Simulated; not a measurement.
# LiNbO3: a O vacancy, part 2 of 4

What does a O vacancy do to the electrons of LiNbO3? The defect is relaxed in a supercell and its densities are compared with the perfect crystal's.

DFT PBE, scalar-relativistic, plane waves, PAW.

## Step 3: Relaxing the defect cell

Atoms within 3.2 Å of the site are nudged at random by about 0.03 Å and given small starting moments, so that symmetry and spin can break.

input.yaml

```yaml
crystal:
  lattice:
    - [-5.1378, -2.96631, 4.499567]
    - [5.1378, -2.96631, 4.499567]
    - [0.0, 5.93262, 4.499567]
  atoms:
    - { symbol: Li, position: [0.2456027563, 0.2485148805, 0.2517494279], spin: 0.5 }
    - { symbol: Li, position: [0.7440463478, 0.763911995, 0.2523790863], spin: 0.5 }
    - { symbol: Li, position: [0.75, 0.25, 0.75] }
    - { symbol: Li, position: [0.25, 0.75, 0.75] }
    - { symbol: Li, position: [0.7493624127, 0.2438823933, 0.2580919179], spin: 0.5 }
    - { symbol: Li, position: [0.25, 0.75, 0.25] }
    - { symbol: Li, position: [0.25, 0.25, 0.75] }
    - { symbol: Li, position: [0.75, 0.75, 0.75] }
    - { symbol: Nb, position: [0.0, 0.0, 0.0] }
    - { symbol: Nb, position: [0.4986651637, 0.4994997225, -0.0016222867], spin: 0.5 }
    - { symbol: Nb, position: [0.5, 0.0, 0.5] }
    - { symbol: Nb, position: [0.0, 0.5, 0.5] }
    - { symbol: Nb, position: [0.5, 0.0, 0.0] }
    - { symbol: Nb, position: [0.0, 0.5, 0.0] }
    - { symbol: Nb, position: [0.0, 0.0, 0.5] }
    - { symbol: Nb, position: [0.5025345455, 0.5111231876, 0.4980207415], spin: 0.5 }
    - { symbol: O, position: [0.062825, 0.937175, 0.25] }
    - { symbol: O, position: [0.062825, 0.437175, 0.75] }
    - { symbol: O, position: [0.562825, 0.937175, 0.75] }
    - { symbol: O, position: [0.75, 0.062825, 0.437175] }
    - { symbol: O, position: [0.2455670509, 0.568321189, 0.4351375667], spin: 0.5 }
    - { symbol: O, position: [0.25, 0.062825, 0.937175] }
    - { symbol: O, position: [0.7576996788, 0.5656446565, 0.9366200319], spin: 0.5 }
    - { symbol: O, position: [0.937175, 0.25, 0.062825] }
    - { symbol: O, position: [0.4392519671, 0.751345965, 0.061969627], spin: 0.5 }
    - { symbol: O, position: [0.429885796, 0.2520712732, 0.5673192917], spin: 0.5 }
    - { symbol: O, position: [0.937175, 0.75, 0.562825] }
    - { symbol: O, position: [0.252143041, 0.4405209606, 0.0668271454], spin: 0.5 }
    - { symbol: O, position: [0.75, 0.937175, 0.062825] }
    - { symbol: O, position: [0.7422617001, 0.4481514587, 0.5623947775], spin: 0.5 }
    - { symbol: O, position: [0.25, 0.937175, 0.562825] }
    - { symbol: O, position: [0.435246334, 0.0581676851, 0.2500803728] }
    - { symbol: O, position: [0.9345877266, 0.5654019092, 0.2487543349] }
    - { symbol: O, position: [0.937175, 0.062825, 0.75] }
    - { symbol: O, position: [0.437175, 0.562825, 0.75] }
    - { symbol: O, position: [0.062825, 0.25, 0.437175] }
    - { symbol: O, position: [0.5552113608, 0.7519958028, 0.4385236852], spin: 0.5 }
    - { symbol: O, position: [0.5604234958, 0.2525364029, 0.9323295004], spin: 0.5 }
    - { symbol: O, position: [0.062825, 0.75, 0.937175] }
magnetization:
  spin_polarized: true
basis:
  ecutwfc: 420
  fft_grid_basis: typed
kpoints:
  mp_grid: { grid: [3, 3, 3] }
hamiltonian:
  xc: pbe
  pseudopotentials: { kind: paw }
scf:
  occupations: { method: gaussian, width: 0.05 }
output:
  forces: true
  stress: false
  eigenvalues: false
  bader: false
  write_density: false
  volumetric_format: npy
  populations: true
relax:
  adjacent_minimum: "off"
  max_steps: 30
  f_tol: 0.05
```

Run with:

```console
> dft run input.yaml --threads 4 --pin off --max-ram 10240MiB --backend cpu --events-out ev --progress --plain --runs-dir out
```

Standard output:

```text
settings of this run that can trade accuracy for cost: output.eigenvalues: false. Do not mix this run's numbers with those of runs without the same settings; the input reference describes each key
Warning: RAYON_NUM_THREADS=4 ignored (pool sized by the plan → 4); use --threads N
Engine: dft, x86_64-unknown-linux-gnu
Pseudopotentials: kind: paw
Pseudopotential: Li, paw, valence charge 3, recommended cutoff 420 eV (normal), Li.paw
Pseudopotential: Nb, paw, valence charge 13, recommended cutoff 420 eV (normal), Nb.paw
Pseudopotential: O, paw, valence charge 6, recommended cutoff 420 eV (normal), O.paw
Functional definition: PBE
  parameter kappa = 0.804
  parameter beta = 0.06672455060314922
  exchange = pbe_x(kappa = kappa, mu = beta*pi^2/3)
  correlation = pbe_c(beta = beta)
Crystal: 39 atoms, lattice volume = 411.449 Å³
Basis set: ecut = 420 eV, 8037 PW (Γ), exchange–correlation on 100×100×100 points (8 copies of the dense FFT grid, shifted against one another)
Bands: 176, of which v1, the nominal top of the filled ones, is band 133 counted from 1 (132 counted from 0)
Symmetry: 1 space group operations
Space group: P1 (ITA 1), of the structure as read, at distance tolerance 7.4e-5 Å
Magnetic group: BNS 1.1 (UNI 1), of the structure as read, at distance tolerance 7.4e-5 Å
k-points: 14 of 27 (time reversal used)
Non-local potential: Li, projectors of the file, l = 0: 3, l = 1: 2, l = 2: 1
Non-local potential: Nb, projectors of the file, l = 0: 3, l = 1: 2, l = 2: 2, l = 3: 1
Non-local potential: O, projectors of the file, l = 0: 2, l = 1: 2, l = 2: 1
PAW form: soft (Blöchl's): semilocal exchange-correlation on the pseudo side does not see the compensation charge
PAW one-centre angular grid: Li, 110 points (default); XC on 64 Gauss nodes
PAW one-centre angular grid: Nb, 590 points (default); XC on 64 Gauss nodes
PAW one-centre angular grid: O, 110 points (default); XC on 64 Gauss nodes
Initial density: superposition of atomic densities (chi_scale 0.1, normalization cell, long waves kept (reshape's long-wave potential 0.20 eV rms))
Starting moments: Σ|m| = 6.5 μB on 13 of 39 sites
Initial wavefunctions: pseudopotential atomic-orbital guess
Functional: x = pbe(κ = 0.804, μ = 0.2195149727645171), c = pbe(β = 0.06672455060314922)
SCF iter   1: F=—  HF=-51129.891971 eV  |F-HF|=—  |Δ(HF+E_count)|=         —  Δρ=4.67e-2 (↑4.57e-2 ↓4.67e-2)  dr2=3.04e1  dr2_m=1.26e0  M=0.993 μB ∫|m|=1.608 μB  β_m=0.30  ethr=3.10e-3  ⟨swp⟩=5.9  Hψ=19038  notcnv=0  defer=207
Mixer restart at iter 1: flushing history
preconditioner: auto → Kerker (q_TF=auto, 2.537 Å⁻¹)  [metal: Δε(μ)=0.008 eV  Ē_g=12.477 eV  σ=0.050 eV  W_gap=0.09  n_scr=98 (ndim 8)  ℏωp=25.0 eV  f_vac=0.000  D(μ)=7.60/eV (n_scr^D=32)]
spin=Collinear: Kerker preconditioning applied to the charge; magnetization (m = ρ↑ − ρ↓) channel mixes plain (no charge-response kernel on spin).
SCF iter   2: F=—  HF=-51132.349545 eV  |F-HF|=—  |Δ(HF+E_count)|=    2.46e0  Δρ=3.02e-2 (↑2.59e-2 ↓3.02e-2)  dr2=9.17e0  dr2_m=7.04e-1  M=1.199 μB ∫|m|=1.557 μB  β_m=0.46  ethr=3.10e-3  ⟨swp⟩=2.0  Hψ=7600  notcnv=0  defer=1000
SCF iter   3: F=—  HF=-51142.139933 eV  |F-HF|=—  |Δ(HF+E_count)|=    9.79e0  Δρ=1.63e-2 (↑1.17e-2 ↓1.63e-2)  dr2=2.13e0  dr2_m=1.51e-1  M=1.180 μB ∫|m|=1.317 μB  β_m=0.73  ethr=3.10e-3  ⟨swp⟩=2.0  Hψ=7077  notcnv=0  defer=1000
SCF iter   4: F=—  HF=-51144.816376 eV  |F-HF|=—  |Δ(HF+E_count)|=    2.68e0  Δρ=4.42e-3 (↑4.42e-3 ↓4.20e-3)  dr2=3.26e-1  dr2_m=9.28e-4  M=1.084 μB ∫|m|=1.157 μB  β_m=0.86  ethr=8.01e-4  ⟨swp⟩=2.1  Hψ=8504  notcnv=0  defer=1003
SCF iter   5: F=—  HF=-51144.906539 eV  |F-HF|=—  |Δ(HF+E_count)|=   9.02e-2  Δρ=2.05e-3 (↑2.05e-3 ↓1.95e-3)  dr2=6.95e-2  dr2_m=2.03e-4  M=1.130 μB ∫|m|=1.206 μB  β_m=0.84  ethr=1.22e-4  ⟨swp⟩=2.0  Hψ=7640  notcnv=0  defer=1003
SCF iter   6: F=—  HF=-51144.909440 eV  |F-HF|=—  |Δ(HF+E_count)|=         —  Δρ=1.29e-3 (↑1.29e-3 ↓1.11e-3)  dr2=4.07e-2  dr2_m=1.82e-4  M=1.157 μB ∫|m|=1.250 μB  β_m=0.84  ethr=2.61e-5  ⟨swp⟩=2.0  Hψ=7512  notcnv=0  defer=1003
Mixer restart at iter 6: flushing history
SCF iter   7: F=—  HF=-51144.911177 eV  |F-HF|=—  |Δ(HF+E_count)|=   1.74e-3  Δρ=9.65e-4 (↑9.65e-4 ↓9.52e-4)  dr2=1.97e-2  dr2_m=3.13e-5  M=1.163 μB ∫|m|=1.264 μB  β_m=0.75  ethr=1.53e-5  ⟨swp⟩=2.0  Hψ=7776  notcnv=0  defer=1005
SCF iter   8: F=—  HF=-51144.908812 eV  |F-HF|=—  |Δ(HF+E_count)|=   2.36e-3  Δρ=3.54e-4 (↑3.54e-4 ↓3.44e-4)  dr2=6.68e-3  dr2_m=1.51e-5  M=1.152 μB ∫|m|=1.256 μB  β_m=0.84  ethr=7.42e-6  ⟨swp⟩=2.0  Hψ=7472  notcnv=0  defer=1005
SCF iter   9: F=—  HF=-51144.908162 eV  |F-HF|=—  |Δ(HF+E_count)|=   6.50e-4  Δρ=1.71e-4 (↑1.71e-4 ↓1.55e-4)  dr2=1.50e-3  dr2_m=7.33e-6  M=1.140 μB ∫|m|=1.247 μB  β_m=0.92  ethr=2.51e-6  ⟨swp⟩=1.2  Hψ=5014  notcnv=0  defer=1005
SCF iter  10: F=—  HF=-51144.907968 eV  |F-HF|=—  |Δ(HF+E_count)|=   1.93e-4  Δρ=1.53e-4 (↑1.53e-4 ↓1.43e-4)  dr2=7.83e-4  dr2_m=1.47e-6  M=1.139 μB ∫|m|=1.246 μB  β_m=0.86  ethr=5.64e-7  ⟨swp⟩=2.2  Hψ=7116  notcnv=0  defer=1005
SCF iter  11: F=—  HF=-51144.907926 eV  |F-HF|=—  |Δ(HF+E_count)|=   4.24e-5  Δρ=1.13e-4 (↑1.13e-4 ↓9.26e-5)  dr2=2.58e-4  dr2_m=3.54e-6  M=1.140 μB ∫|m|=1.248 μB  β_m=0.74  ethr=2.94e-7  ⟨swp⟩=2.0  Hψ=6968  notcnv=0  defer=1005
SCF iter  12: F=—  HF=-51144.907907 eV  |F-HF|=—  |Δ(HF+E_count)|=   1.83e-5  Δρ=2.11e-5 (↑2.11e-5 ↓1.99e-5)  dr2=2.16e-5  dr2_m=8.68e-8  M=1.138 μB ∫|m|=1.246 μB  β_m=0.87  ethr=9.70e-8  ⟨swp⟩=2.2  Hψ=7106  notcnv=0  defer=1005
SCF iter  13: F=-51144.907903 eV  HF=-51144.907907 eV  |F-HF|=3.72e-6  |Δ(HF+E_count)|=   3.69e-7  Δρ=1.22e-5 (↑1.22e-5 ↓9.53e-6)  dr2=5.51e-6  dr2_m=4.36e-8  M=1.138 μB ∫|m|=1.246 μB  ethr=8.12e-9  ⟨swp⟩=1.1  Hψ=12811  notcnv=0
SCF 1 converged in 13 iterations: F = -51144.907903 eV  dr2 = 5.51e-6
relax step   1: F+E_penalty+E_count = -51144.90790326 eV  Δ(F+E_penalty+E_count) = +0.000e0 eV  max|allowed force component| = 2.144e0 eV/Å  Δτ_max = 0.0000 Å  (13 SCF iters, dr2 threshold 6.25e-5 eV, accepted)
[... from here on, the SCF cycles and remarks between the steps are left out, and one step in 2 is shown ...]
relax step   2: F+E_penalty+E_count = -51145.38827781 eV  Δ(F+E_penalty+E_count) = -4.804e-1 eV  max|allowed force component| = 7.929e-1 eV/Å  Δτ_max = 0.1059 Å  (12 SCF iters, dr2 threshold 1.00e-4 eV, accepted)
relax step   4: F+E_penalty+E_count = -51145.67671207 eV  Δ(F+E_penalty+E_count) = -1.225e-1 eV  max|allowed force component| = 2.175e-1 eV/Å  Δτ_max = 0.1951 Å  (11 SCF iters, dr2 threshold 1.70e-5 eV, accepted)
relax step   6: F+E_penalty+E_count = -51145.74697700 eV  Δ(F+E_penalty+E_count) = -2.180e-2 eV  max|allowed force component| = 3.236e-1 eV/Å  Δτ_max = 0.2000 Å  (10 SCF iters, dr2 threshold 2.74e-5 eV, accepted)
relax step   8: F+E_penalty+E_count = -51145.84317460 eV  Δ(F+E_penalty+E_count) = -5.069e-2 eV  max|allowed force component| = 1.349e-1 eV/Å  Δτ_max = 0.1952 Å  (8 SCF iters, dr2 threshold 2.34e-5 eV, accepted)
relax step  10: F+E_penalty+E_count = -51145.89884419 eV  Δ(F+E_penalty+E_count) = -3.314e-2 eV  max|allowed force component| = 1.678e-1 eV/Å  Δτ_max = 0.1259 Å  (7 SCF iters, dr2 threshold 3.57e-5 eV, accepted)
relax step  12: F+E_penalty+E_count = -51145.99303579 eV  Δ(F+E_penalty+E_count) = -4.365e-2 eV  max|allowed force component| = 1.430e-1 eV/Å  Δτ_max = 0.1954 Å  (8 SCF iters, dr2 threshold 8.46e-6 eV, accepted)
relax step  14: F+E_penalty+E_count = -51146.01109798 eV  Δ(F+E_penalty+E_count) = -1.806e-2 eV  max|allowed force component| = 1.729e-1 eV/Å  Δτ_max = 0.0688 Å  (12 SCF iters, accepted)
relax step  16: F+E_penalty+E_count = -51146.02301423 eV  Δ(F+E_penalty+E_count) = -1.192e-2 eV  max|allowed force component| = 1.777e-1 eV/Å  Δτ_max = 0.0487 Å  (13 SCF iters, accepted)
relax step  18: F+E_penalty+E_count = -51146.03009904 eV  Δ(F+E_penalty+E_count) = -9.524e-4 eV  max|allowed force component| = 1.873e-2 eV/Å  Δτ_max = 0.0121 Å  (9 SCF iters, accepted)
SCF converged after 9 iterations
Magnetization: 1.0845 μB (133.5422 up, 132.4578 down)
Absolute magnetization: 1.1590 μB (∫|ρ↑−ρ↓|, with the PAW one-centre terms)
Spin contamination: 0.0131 ħ² per cell (⟨S²⟩ above its minimum at these occupations)
Per-site moments (μB) at R_I (Å): [(0.00025558579328483264, 0.7974532554001706), (9.233975550868255e-5, 0.79184335704485), (0.00015379041000016327, 0.8183221971127157), (0.00023092013611509775, 0.7963902947672241), (0.0029084549024269895, 0.7904319389331345), (-8.502554025416522e-5, 0.7994972059510285), (0.0002007053567495768, 0.8097563757070457), (0.0001742462746502598, 0.8068388663491493), (0.0007555144623050019, 0.8008930513083381), (0.08456757217017363, 0.7791405554285318), (0.010011868063293041, 0.7787268036082766), (0.03261248215563858, 0.7918633644104971), (0.010711717577600385, 0.7973769026768958), (0.02393950262735395, 0.8050162778026306), (0.004005760126256761, 0.8012563659942342), (0.14307193063494272, 0.774863170088996), (-4.550602202876155e-6, 0.8027075549668353), (5.823704148417757e-5, 0.8097563757070457), (0.002830223646694348, 0.7973769026768958), (0.0019039619167278404, 0.797413411331283), (0.000450415429783149, 0.7918633644104971), (0.0005985238881593304, 0.8063946049661884), (0.00014987811099743587, 0.7992238388825654), (0.0006892593712609692, 0.7904319389331345), (0.0017679820403380254, 0.791119832631132), (0.002570192227059512, 0.7787268036082766), (0.0006011789406725832, 0.8068388663491493), (0.0043572546458769965, 0.7974532554001706), (0.0004977329428239403, 0.799352626362864), (-0.006775494236118489, 0.7779489148568518), (-0.0001739652099652867, 0.8014163261512739), (0.0011487328662687444, 0.7990282527121485), (0.009848483181161403, 0.7934870335401707), (-0.00016415231799733288, 0.8051407725075613), (0.016924948611059042, 0.7791405554285318), (-5.7843601317338094e-5, 0.8024227700250302), (-0.0091921851371618, 0.774863170088996), (0.001034089711099978, 0.8225926884463002), (0.0002864122823405598, 0.7963902947672241)]
Free energy (F): -51146.030099 eV
Harris-Foulkes:  -51146.030099 eV  (|F-HF|=3.55e-9)
Internal energy: -51146.027032 eV  (E = F + TS)
E sigma→0 (E₀):  -51146.028566 eV
Entropy (-TS):   -0.003067 eV (-0.079 meV/atom)
Fermi energy:    10.761424 eV
--- Per-component energies (eV) ---
  E_band       = -2012.247843
  E_kinetic    = 7393.481655
  E_local      = -16963.343285  (includes V_loc(G=0)·N_el)
  E_nonlocal   = 1756.709003
  E_hartree    = 5785.705495
  E_xc         = -3202.748084
  E_vxc        = -3999.174228  (∫ρ·V_xc dr)
  E_paw        = -28381.466822  (= ΣΔE_a)
  E_vpaw       = -1771.390033  (= ΣTr[D̂ρ^β])
  E_aug_tail   = 0.056591  (compensation charges beyond the density's cutoff)
  E_ewald      = -17534.421583
  E_smearing   = -0.003067  (= −TS)
  E_closure    = -0.000000  (closes the sum)
  Σ components = -51146.030099   (vs F -51146.030099, Δ=0.00e0)
--- Forces (eV/Å), atoms counted from 1 ---
  atom   1  Li    -0.00344830    -0.00330938    -0.00116596
  atom   2  Li    -0.00295992     0.00240260     0.00266622
  atom   3  Li    -0.00056922     0.00290276    -0.00272441
  atom   4  Li     0.00055530    -0.00136694     0.00392279
  atom   5  Li    -0.00355391     0.00491228    -0.00592167
  atom   6  Li    -0.00024139    -0.00749542     0.00258576
  atom   7  Li    -0.00401628    -0.00283868     0.00054883
  atom   8  Li     0.01227686    -0.00271943    -0.00086441
  atom   9  Nb    -0.00609739    -0.00471171    -0.00093451
  atom  10  Nb     0.01427404     0.01073848    -0.00257879
  atom  11  Nb    -0.00332609     0.01784724    -0.01427664
  atom  12  Nb     0.00545934     0.01548292     0.00148082
  atom  13  Nb     0.00166826     0.00659252    -0.00171020
  atom  14  Nb    -0.00450881    -0.01454654     0.00112074
  atom  15  Nb    -0.01544635     0.01057724     0.01306125
  atom  16  Nb     0.01872992    -0.01793247    -0.00070536
  atom  17  O      0.00213897    -0.00134002     0.00432131
  atom  18  O     -0.00382570    -0.00366952    -0.00438370
  atom  19  O      0.00313481    -0.00084005    -0.00441821
  atom  20  O     -0.00120059    -0.00645316     0.00253279
  atom  21  O      0.00035750     0.00141092     0.00015088
  atom  22  O      0.00040817    -0.00324640     0.00039474
  atom  23  O     -0.00046470     0.00153485     0.00586072
  atom  24  O      0.00641804     0.00401014    -0.00471727
  atom  25  O     -0.01359900     0.01145729     0.00344974
  atom  26  O      0.00461216     0.00108706     0.01033839
  atom  27  O     -0.00905885     0.00043046    -0.00552511
  atom  28  O     -0.00002892    -0.00524638     0.00070218
  atom  29  O      0.00547830     0.00008519     0.00507127
  atom  30  O     -0.01257040    -0.00355472     0.00720049
  atom  31  O      0.00307076     0.00446356    -0.00569458
  atom  32  O      0.00102288    -0.00040011     0.00395765
  atom  33  O      0.00631866     0.00554292    -0.00368385
  atom  34  O      0.00683242    -0.00093513    -0.00155096
  atom  35  O     -0.00294485    -0.00385240     0.00840452
  atom  36  O      0.00198254    -0.00840783    -0.00207131
  atom  37  O     -0.00964894     0.00532297    -0.01290968
  atom  38  O      0.01134506    -0.01613720     0.00013204
  atom  39  O     -0.00857661     0.00219650    -0.00207155
  max |Σ_I F_I| component: 5.61e-6 eV/Å
--- Relaxed structure (18 steps of the walk, 16 accepted, 0 SCFs on fresh bases) ---
  F+E_penalty+E_count = -51146.03009904 eV   max|allowed force component| = 1.873e-2 eV/Å
  atoms:
    - { symbol: Li, position: [0.22676781118825345, 0.2195303591997453, 0.22324735786500632] }
    - { symbol: Li, position: [0.7731133767223684, 0.7885088674203474, 0.2780295485498149] }
    - { symbol: Li, position: [0.7895588119892981, 0.2921973055077709, 0.7900124211310237] }
    - { symbol: Li, position: [0.1959863251471502, 0.7161341097535887, 0.7034230295818751] }
    - { symbol: Li, position: [0.7225980940536352, 0.19512157657308427, 0.1991147827664562] }
    - { symbol: Li, position: [0.2912602314456173, 0.7863847393242078, 0.2919740331848543] }
    - { symbol: Li, position: [0.20764784185304105, 0.22399755080584197, 0.7134047020754215] }
    - { symbol: Li, position: [0.7905445587287245, 0.77762311776045, 0.7883755389367089] }
    - { symbol: Nb, position: [0.010809636450953114, -0.006240977596611391, 0.0009350603403795368] }
    - { symbol: Nb, position: [0.4906644324937578, 0.5155595808276826, -0.011557716604057855] }
    - { symbol: Nb, position: [0.49467034162018997, 0.013154044875104076, 0.5030314124253848] }
    - { symbol: Nb, position: [0.0037403654297595845, 0.4979906763441403, 0.4889183016333331] }
    - { symbol: Nb, position: [0.5025789280751699, 0.0012234590615748386, -0.009194604864733974] }
    - { symbol: Nb, position: [0.002332830712023698, 0.49736597003393423, 0.009298575989852786] }
    - { symbol: Nb, position: [-0.007644634748449758, 0.001681301035629884, 0.5014308300071276] }
    - { symbol: Nb, position: [0.5067034960400657, 0.5119568364178938, 0.512745062549734] }
    - { symbol: O, position: [0.07084354241552432, 0.935883728439814, 0.2491851890051013] }
    - { symbol: O, position: [0.0480247483154046, 0.4377372500950843, 0.7509135252115877] }
    - { symbol: O, position: [0.5736729540269668, 0.9350067772130339, 0.748895713010385] }
    - { symbol: O, position: [0.749932744424074, 0.055818666070823086, 0.4227353829455309] }
    - { symbol: O, position: [0.2465508528224079, 0.5692855956208254, 0.44229958701831545] }
    - { symbol: O, position: [0.25532452882151335, 0.07275886894462164, 0.9325805373833835] }
    - { symbol: O, position: [0.743141971106513, 0.5582547971049054, 0.938140147117492] }
    - { symbol: O, position: [0.9417346546574896, 0.2480823747357568, 0.0658580889368427] }
    - { symbol: O, position: [0.43896355021755895, 0.7523239114586406, 0.0737329156946796] }
    - { symbol: O, position: [0.4320801137105452, 0.25293230620649887, 0.5607131454252003] }
    - { symbol: O, position: [0.936702336076119, 0.7508326862840428, 0.5651135082800918] }
    - { symbol: O, position: [0.24935775252432388, 0.4388853200229627, 0.07588590612706067] }
    - { symbol: O, position: [0.7547241311319897, 0.9407590564395261, 0.060635064386382775] }
    - { symbol: O, position: [0.7439513799834224, 0.4277261769383025, 0.5577210664115332] }
    - { symbol: O, position: [0.2510684992994682, 0.9350359866561311, 0.5632585657948443] }
    - { symbol: O, position: [0.43615526684676154, 0.05785412136982018, 0.25151493734417485] }
    - { symbol: O, position: [0.9189785326940414, 0.5705087384250435, 0.2500151575467372] }
    - { symbol: O, position: [0.939796460577896, 0.0693611880560282, 0.7491297261058332] }
    - { symbol: O, position: [0.41372072947049054, 0.5665645051405267, 0.752607496691678] }
    - { symbol: O, position: [0.07090806379400832, 0.24923902496172312, 0.43813568317333185] }
    - { symbol: O, position: [0.5589380878753262, 0.7450998741506292, 0.42439444153626193] }
    - { symbol: O, position: [0.5717212870919426, 0.2571549836830585, 0.975549812773556] }
    - { symbol: O, position: [0.05768974201465782, 0.74897002653782, 0.9263712869118184] }
--- Löwdin populations: 39 sites ---
  site symbol       q [e]    m [muB]
     0     Li      2.2599     0.0062
     1     Li      2.2649     0.0073
     2     Li      2.2553     0.0003
     3     Li      2.2602     0.0020
     4     Li      2.2763     0.0354
     5     Li      2.2647     0.0045
     6     Li      2.2543     0.0005
     7     Li      2.2559     0.0006
     8     Nb     11.5570     0.0020
     9     Nb     11.5796     0.2816
    10     Nb     11.5174     0.0197
    11     Nb     11.5343     0.0721
    12     Nb     11.5107     0.0220
    13     Nb     11.5283     0.0500
    14     Nb     11.5527     0.0086
    15     Nb     11.6411     0.4610
    16      O      6.7042     0.0001
    17      O      6.7463    -0.0002
    18      O      6.6754     0.0033
    19      O      6.7029     0.0026
    20      O      6.6939    -0.0032
    21      O      6.6837     0.0007
    22      O      6.7100    -0.0006
    23      O      6.7216     0.0012
    24      O      6.6537     0.0001
    25      O      6.6578    -0.0003
    26      O      6.7326     0.0006
    27      O      6.6733     0.0021
    28      O      6.7397     0.0002
    29      O      6.6637    -0.0064
    30      O      6.7269    -0.0002
    31      O      6.7328     0.0017
    32      O      6.6800     0.0103
    33      O      6.7157    -0.0002
    34      O      6.5956     0.0467
    35      O      6.6930    -0.0003
    36      O      6.6985    -0.0106
    37      O      6.7243    -0.0008
    38      O      6.7025     0.0004
  spilling = 0.005487 (of n_electrons = 266.000000)
settings of this run that can trade accuracy for cost: output.eigenvalues: false. Do not mix this run's numbers with those of runs without the same settings; the input reference describes each key
```

Wall time 19 min (4 threads of Intel Xeon Platinum 8259CL at 2.50GHz (Skylake/Cascade Lake), shared host); peak memory 2.6 GiB.

| step | energy from step 1 (eV) | largest force component (eV/Å) |
| --- | --- | --- |
| 1 | 0.000 | 2.144 |
| 2 | -0.480 | 0.793 |
| 3 | -0.646 | 0.353 |
| 4 | -0.769 | 0.218 |
| 5 | -0.817 | 0.268 |
| 6 | -0.839 | 0.324 |
| 7 | -0.885 | 0.223 |
| 8 | -0.935 | 0.135 |
| 9 | -0.958 | 0.312 |
| 10 | -0.991 | 0.168 |
| 11 | -1.041 | 0.171 |
| 12 | -1.085 | 0.143 |
| 13 | -1.080 | 0.675 |
| 14 | -1.103 | 0.173 |
| 15 | -1.099 | 0.218 |
| 16 | -1.115 | 0.178 |
| 17 | -1.121 | 0.055 |
| 18 | -1.122 | 0.019 |

(Part 2 of 4 ends here.)
